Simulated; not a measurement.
# Be3F2: what a guessed cell relaxes into

Where does this trial cell of Be3F2 go when cell and atoms are let free?

Computed with an electronic-structure code (DFT PBE, scalar-relativistic, plane waves, PAW, unless a step's input says otherwise).

### Step 1. The structure to begin with

The structure is cubic, space group Pm-3m (No. 221). Conventional cell: a = 3.559 Å, b = 3.559 Å, c = 3.559 Å, α = 90.00°, β = 90.00°, γ = 90.00°. Around Be (site symmetry 4/mmm) lie 6 F at 1.78 to 2.52 Å and 8 Be at 2.52 Å. F (site symmetry m-3m) has 12 Be at 2.52 Å as nearest neighbours. Around F (site symmetry m-3m) lie 6 Be at 1.78 Å.

As a file:

```
CELL_PARAMETERS angstrom
3.55851 0.00000 0.00000
0.00000 3.55851 0.00000
0.00000 0.00000 3.55851
ATOMIC_POSITIONS crystal
Be 0.50000 0.00000 0.00000
Be 0.00000 0.50000 0.00000
Be 0.00000 0.00000 0.50000
F 0.50000 0.50000 0.50000
F 0.00000 0.00000 0.00000
```

The cell is invented: species swapped into a database cell of Tl2F3 (Pm-3m, No. 221), with F on the Tl sites and Be on the F sites. Lengths come from tabulated atomic sizes and are only a guess.

### Step 2. Probe: one point on a coarse mesh

File input.yaml:

```yaml
crystal:
  lattice:
    - [3.55851082, 0.0, 0.0]
    - [0.0, 3.55851082, 0.0]
    - [0.0, 0.0, 3.55851082]
  atoms:
    - { symbol: Be, position: [0.5, 0.0, 0.0] }
    - { symbol: Be, position: [0.0, 0.5, 0.0] }
    - { symbol: Be, position: [0.0, 0.0, 0.5] }
    - { symbol: F, position: [0.5, 0.5, 0.5] }
    - { symbol: F, position: [0.0, 0.0, 0.0] }
basis:
  ecutwfc: 420
kpoints:
  mp_grid: { grid: [6, 6, 6] }
hamiltonian:
  xc: pbe
scf:
  occupations: { method: gaussian, width: 0.1 }
  lower_state_search: "off"
output:
  forces: true
  stress: true
  eigenvalues: true
```

The run is started by

```console
$ dft run input.yaml --threads 1 --pin off --max-ram 2560MiB --backend cpu --events-out ev --progress --plain --runs-dir out
```

Output, shortened:

```text
[...]
SCF converged after 6 iterations
Free energy (F): -1886.880120 eV
[...]
E sigma→0 (E₀):  -1886.876817 eV
Entropy (-TS):   -0.006606 eV (-1.321 meV/atom)
Fermi energy:    8.696286 eV
[...]
--- Forces (eV/Å), atoms counted from 1 ---
  atom   1  Be    -0.00000000    -0.00000000     0.00000000
  atom   2  Be     0.00000000     0.00000000     0.00000000
  atom   3  Be    -0.00000000     0.00000000     0.00000000
  atom   4  F      0.00000000    -0.00000000     0.00000000
  atom   5  F     -0.00000000    -0.00000000    -0.00000000
[...]
--- Stress (GPa, compression-positive) ---
       29.624246      -0.000000       0.000000
       -0.000000      29.624246       0.000000
        0.000000       0.000000      29.624246
  P = ⅓ Tr σ = 29.6242 GPa (296.242 kbar)
--- Band table (eV; the first three rows and the last of 20) ---
  k-point 0: bands = ["-22.5656", "-16.2410", "-4.8037", "-4.8037", "-4.8037", "2.0951", "2.0951", "2.0951", "2.6736", "10.0815", "10.0815", "11.3881", "11.3881", "11.3881", "14.4314"]
[...]
```

Run time: 0.7 s. Hardware: 1 thread of Arm Neoverse V2, shared host; peak memory 0.27 GiB.

The probe gives pressure 29.6 GPa, largest force 0.00 eV/Å, gap on this mesh none (metal). A guess like this is first relaxed loosely on the coarse mesh.

### Step 3. Spin check on a coarse mesh

input.yaml: that of step 2 with these lines changed.

```diff
@@ -9,4 +9,4 @@
     - { symbol: Be, position: [0.0, 0.0, 0.5] }
-    - { symbol: F, position: [0.5, 0.5, 0.5] }
-    - { symbol: F, position: [0.0, 0.0, 0.0] }
+    - { symbol: F, position: [0.5, 0.5, 0.5], spin: 1.0 }
+    - { symbol: F, position: [0.0, 0.0, 0.0], spin: 1.0 }
 basis:
@@ -24 +24,4 @@
   eigenvalues: true
+  populations: true
+magnetization:
+  spin_polarized: true
```

The run is started by

```console
$ dft run input.yaml --threads 1 --pin off --max-ram 2560MiB --backend cpu --events-out ev --progress --plain --runs-dir out
```

Output, shortened:

```text
[...]
SCF converged after 16 iterations
Magnetization: 0.0000 μB (10.0000 up, 10.0000 down)
Absolute magnetization: 0.0000 μB (∫|ρ↑−ρ↓|, with the PAW one-centre terms)
Spin contamination: 0.0000 ħ² per cell (⟨S²⟩ above its minimum at these occupations)
[...]
  k-point 0 ↑: bands = ["-22.5656", "-16.2412", "-4.8037", "-4.8037", "-4.8037", "2.0950", "2.0950", "2.0950", "2.6736", "10.0815", "10.0815", "11.3880", "11.3880", "11.3880", "14.4314", "14.4314"]
[...]
--- Löwdin populations: 5 sites ---
  site symbol       q [e]    m [muB]
     0     Be      1.0135     0.0000
     1     Be      1.0135     0.0000
     2     Be      1.0135     0.0000
     3      F      7.6252     0.0000
     4      F      7.7047    -0.0000
  spilling = 0.081478 (of n_electrons = 20.000000)
```

Wall time 2.5 s (1 thread of Arm Neoverse V2, shared host); peak memory 0.27 GiB.

Per atom:

```tsv
atom	Löwdin electrons
Be1	1.01
Be2	1.01
Be3	1.01
F4	7.63
F5	7.70
```

The Löwdin counts miss 1.63 of the 20 electrons, which the atomic orbitals do not span, so they are no charges.

The same cell is solved with trial moments on F. The largest site moment that stays is 0.00 μB and the cell's total 0.00 μB. The workflow keeps spin only above 0.25 μB on a site, so the next run goes without spin.

(Continued in part 2 of 3.)
